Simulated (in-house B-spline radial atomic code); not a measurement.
# Si³⁺: ionisation energy by several methods

Wanted: one ionisation energy, Si³⁺ to configuration [He] 2s2 2p6, up the ladder of functionals.

Method: Dirac-Coulomb, several functionals, exact exchange averaged over the configuration; spherical all-electron atom at the radial basis limit. Code: in-house B-spline radial atomic code version 1.

**Measured values to compare with.**

NIST Atomic Spectra Database reports: ionisation energy of Si³⁺ 45.1418 eV.

The runs below are set against these values where they give the same quantity.

### Step 1. Starting point

```
element       : silicon (Z = 14)
charge        : +3
electrons     : 11
configuration : [Ne] 3s1
nucleus       : Fermi, rms radius 3.122 fm
```

The outer shells:

[Ne] 3s1
```
[Ne] core
3s [↑ ]
```

The boxes only draw the filling; these runs are spin-restricted and spherical.

### Step 2. HSE06, a range-separated hybrid

The run's settings:

```ini
Z = 14
electrons = 11.0
configuration = [Ne] 3s1
hamiltonian = dirac
method = hse06
spin_polarised = False
nucleus = fermi
rms_radius = 3.1224
mass_number = 28
atomic_mass = 27.97692653442
speed_of_light = 137.035999084
exact_exchange = averaged over the configuration
```

On the command line:

```console
$ python run_scf.py task.json out
```

One command runs all members of the session, one after another, from task.json.

From the run's result record (rounded, not every field):

```text
{
  "status": "converged",
  "scf [iteration, energy, orbital gradient]": [
    [1, -285.291520245, 0.386],
    [2, -287.276671598, 0.196],
    [3, -287.720410669, 0.058],
    [4, -287.760736215, 0.0162],
    [5, -287.763455909, 0.00727],
    [6, -287.764178077, 8.67e-05],
    [7, -287.764178154, 6.3e-06],
    [8, -287.764178154, 9.97e-08]
  ],
  "energy [hartree]": {"total": -287.764178154, "kinetic": 288.665207744, "nuclear": -672.568846633, "coulomb": 115.953520904, "exact_exchange": -4.66875654751, "xc": -15.1453036226},
  "breit [hartree]": {"gaunt": 0.05860592, "retardation": -0.003946898, "frequency_dependence": -3.077346e-05},
  "qed [hartree]": {"self_energy": 0.03815149, "uehling": -0.002358278, "wichmann_kroll": 4.326215e-06},
  "recoil [hartree]": 0.004769864,
  "total_with_corrections [hartree]": -287.668982503,
  "orbitals [hartree, bohr; first row names the columns]": [
    ["name", "occ", "eps", "<r>", "<r^2>", "<1/r>", "r_max", "density_at_nucleus", "small_component", "breit_shift", "self_energy", "hyperfine_A/g_I (MHz)"],
    ["1s1/2", 2.0, -67.846212, 0.11121, 0.016653, 13.644, 0.072604, 883.39, 0.0024602, 0.041293, 0.017629, 666580.0],
    ["2s1/2", 2.0, -6.7205236, 0.56428, 0.3799, 2.595, 0.45332, 63.026, 0.0003521, 0.0029953, 0.0013252, 47454.0],
    ["2p1/2", 2.0, -5.0463281, 0.53217, 0.35611, 2.4794, 0.38663, 0.077848, 0.00032905, 0.0041982, -2.5174e-05, 12463.0],
    ["2p3/2", 4.0, -5.0219733, 0.53429, 0.3588, 2.4665, 0.38825, "-", 0.00032732, 0.003005, 3.5593e-05, 2446.8],
    ["3s1/2", 1.0, -1.491746, 1.8498, 3.8989, 0.7374, 1.6344, 7.0259, 6.0109e-05, 0.00032539, 0.00015105, 5289.0]
  ],
  "sum_r [bohr^k]": {"-1": 48.04065, "1": 6.402335, "2": 6.83942},
  "density_at_nucleus [bohr^-3]": 1900.023,
  "radius_at_0.001 [bohr]": 3.034,
  "radius_enclosing_fraction [bohr]": {"0.5": 0.4574, "0.9": 1.161, "0.99": 2.686},
  "slater [hartree]": {
    "F0(2p1/2,2p1/2)": 1.7281,
    "F0(2p1/2,2p3/2)": 1.7245,
    "G2(2p1/2,2p3/2)": 0.79122,
    "F0(2p1/2,3s1/2)": 0.64062,
    "G1(2p1/2,3s1/2)": 0.049704,
    "F0(2p3/2,2p3/2)": 1.721,
    "F2(2p3/2,2p3/2)": 0.79076,
    "F0(2p3/2,3s1/2)": 0.64036,
    "G1(2p3/2,3s1/2)": 0.049752,
    "F0(3s1/2,3s1/2)": 0.48635
  },
  "ionisation_energy [hartree]": 1.65850147,
  "ionisation_energy_with_corrections [hartree]": 1.65817698
}
```

Run time: 0.88 s. Hardware: 1 thread, shared host.

The run also solves the next ion with the same method; the record keeps the difference, ionisation_energy. radius_at_0.001 is where the density falls to 0.001 electrons per bohr³.

Radial density 4πr²n(r) and radial functions P(r) = rR(r):

```tsv
r (bohr)	4πr²n	2p3/2	3s1/2
0.00716	0.9570	0.0042	0.0593
0.0102	1.777	0.0084	0.0807
0.0147	3.242	0.0170	0.1087
0.0210	5.528	0.0331	0.1412
0.0300	8.749	0.0635	0.1754
0.0430	12.50	0.1194	0.2036
0.0615	15.35	0.2160	0.2104
0.0879	15.48	0.3716	0.1742
0.126	12.53	0.6010	0.0717
0.180	9.756	0.8855	-0.0986
0.258	10.99	1.1644	-0.2943
0.369	14.06	1.3121	-0.4018
0.527	12.53	1.2140	-0.2907
0.755	6.382	0.8716	0.0804
1.08	1.909	0.4499	0.5509
1.54	0.8282	0.1500	0.8153
2.21	0.4546	0.0262	0.6709
3.16	0.08972	0.0019	0.2995
4.52	0.003722	0.0000	0.0610
6.47	1.755e-05	0.0000	0.0042
```

Clear maxima of the radial density (full grid of the record): 0.073, 0.44 bohr.

### Step 3. BHandHLYP, a global hybrid

Changes to the settings of step 2:

```diff
@@ -4,3 +4,3 @@
 hamiltonian = dirac
-method = hse06
+method = bhandhlyp
 spin_polarised = False
```

Main fields:

```text
{
  "status": "converged",
  "iterations": 8,
  "energy [hartree]": {"total": -287.898481693, "kinetic": 288.790967932, "nuclear": -672.758783534, "coulomb": 115.952640407, "exact_exchange": -9.65357773859, "xc": -10.2297287588},
  "breit [hartree]": {"gaunt": 0.05862162, "retardation": -0.003945167, "frequency_dependence": -3.142046e-05},
  "qed [hartree]": {"self_energy": 0.03813219, "uehling": -0.002357095, "wichmann_kroll": 4.324155e-06},
  "recoil [hartree]": 0.00477288,
  "total_with_corrections [hartree]": -287.803284358,
  "orbitals [hartree, bohr; first row names the columns]": [
    ["name", "occ", "eps", "<r>"],
    ["1s1/2", 2.0, -68.738022, 0.11116],
    ["2s1/2", 2.0, -7.0039706, 0.56311],
    ["2p1/2", 2.0, -5.2585104, 0.53171],
    ["2p3/2", 4.0, -5.233748, 0.53382],
    ["3s1/2", 1.0, -1.5668036, 1.8498]
  ],
  "sum_r [bohr^k]": {"-1": 48.05421, "1": 6.397034, "2": 6.829827},
  "ionisation_energy [hartree]": 1.67656102,
  "ionisation_energy_with_corrections [hartree]": 1.67623282
}
```

Run time: 0.63 s. Hardware: 1 thread, shared host.

### Step 4. PBE0, a global hybrid

Changes to the settings of step 3:

```diff
@@ -4,3 +4,3 @@
 hamiltonian = dirac
-method = bhandhlyp
+method = pbe0
 spin_polarised = False
```

Main fields:

```text
{
  "status": "converged",
  "iterations": 8,
  "energy [hartree]": {"total": -287.74856427, "kinetic": 288.647901961, "nuclear": -672.559415097, "coulomb": 115.946959387, "exact_exchange": -4.82387299373, "xc": -14.9601375277},
  "breit [hartree]": {"gaunt": 0.05860109, "retardation": -0.003947305, "frequency_dependence": -3.077273e-05},
  "qed [hartree]": {"self_energy": 0.03813949, "uehling": -0.002357536, "wichmann_kroll": 4.324878e-06},
  "recoil [hartree]": 0.004769443,
  "total_with_corrections [hartree]": -287.653385534,
  "orbitals [hartree, bohr; first row names the columns]": [
    ["name", "occ", "eps", "<r>"],
    ["1s1/2", 2.0, -67.856222, 0.11121],
    ["2s1/2", 2.0, -6.7371181, 0.56426],
    ["2p1/2", 2.0, -5.0632257, 0.5321],
    ["2p3/2", 4.0, -5.0388696, 0.53423],
    ["3s1/2", 1.0, -1.5059437, 1.8495]
  ],
  "sum_r [bohr^k]": {"-1": 48.03997, "1": 6.401573, "2": 6.838264},
  "ionisation_energy [hartree]": 1.65879307,
  "ionisation_energy_with_corrections [hartree]": 1.65846844
}
```

Wall time 0.65 s (1 thread, shared host).

### Step 5. LC-ωPBE, a range-separated hybrid

Changes to the settings of step 4:

```diff
@@ -4,3 +4,3 @@
 hamiltonian = dirac
-method = pbe0
+method = lc_wpbe
 spin_polarised = False
```

Main fields:

```text
{
  "status": "converged",
  "iterations": 9,
  "energy [hartree]": {"total": -287.762459091, "kinetic": 288.618205244, "nuclear": -672.4588405, "coulomb": 115.760043256, "exact_exchange": -2.21755822992, "xc": -17.464308861},
  "breit [hartree]": {"gaunt": 0.05863427, "retardation": -0.003957811, "frequency_dependence": -3.022681e-05},
  "qed [hartree]": {"self_energy": 0.03817713, "uehling": -0.002359835, "wichmann_kroll": 4.328924e-06},
  "recoil [hartree]": 0.004767838,
  "total_with_corrections [hartree]": -287.667223398,
  "orbitals [hartree, bohr; first row names the columns]": [
    ["name", "occ", "eps", "<r>"],
    ["1s1/2", 2.0, -67.2452, 0.11126],
    ["2s1/2", 2.0, -6.6917659, 0.56597],
    ["2p1/2", 2.0, -5.0866131, 0.53261],
    ["2p3/2", 4.0, -5.0625468, 0.53477],
    ["3s1/2", 1.0, -1.609839, 1.8542]
  ],
  "sum_r [bohr^k]": {"-1": 48.03279, "1": 6.41299, "2": 6.876055},
  "ionisation_energy [hartree]": 1.65835723,
  "ionisation_energy_with_corrections [hartree]": 1.6580313
}
```

Wall time 1.1 s (1 thread, shared host).

### Step 6. The ladder

| method | rung | total energy (hartree) | ΔSCF (eV) | with Breit, QED, recoil (eV) | −ε highest (eV) | corrected ΔSCF less tabulated (eV) |
| --- | --- | --- | --- | --- | --- | --- |
| BHandHLYP | global hybrid | -287.8985 | 45.622 | 45.613 | 42.635 (3s1/2) | +0.471 |
| PBE0 | global hybrid | -287.7486 | 45.138 | 45.129 | 40.979 (3s1/2) | -0.013 |
| HSE06 | range-separated hybrid | -287.7642 | 45.130 | 45.121 | 40.592 (3s1/2) | -0.020 |
| LC-ωPBE | range-separated hybrid | -287.7625 | 45.126 | 45.117 | 43.806 (3s1/2) | -0.024 |

**Reading.** The tabulated ionisation energy is 45.1418 ± 7e-05 eV (measured; NIST Atomic Spectra Database). PBE0 comes nearest (-0.013 eV) and BHandHLYP is farthest (+0.471 eV, 1.0 %). Open shells are averaged (over orientations, and over spins where the run is restricted), while tables refer to the lowest levels.

What each method cost (CPU seconds, one thread, shared host; runs marked * also made radial tables):

| method | CPU time | miss (eV) |
| --- | --- | --- |
| BHandHLYP | 0.63 s | +0.471 |
| PBE0 | 0.65 s | -0.013 |
| HSE06* | 0.88 s | -0.020 |
| LC-ωPBE | 1.1 s | -0.024 |
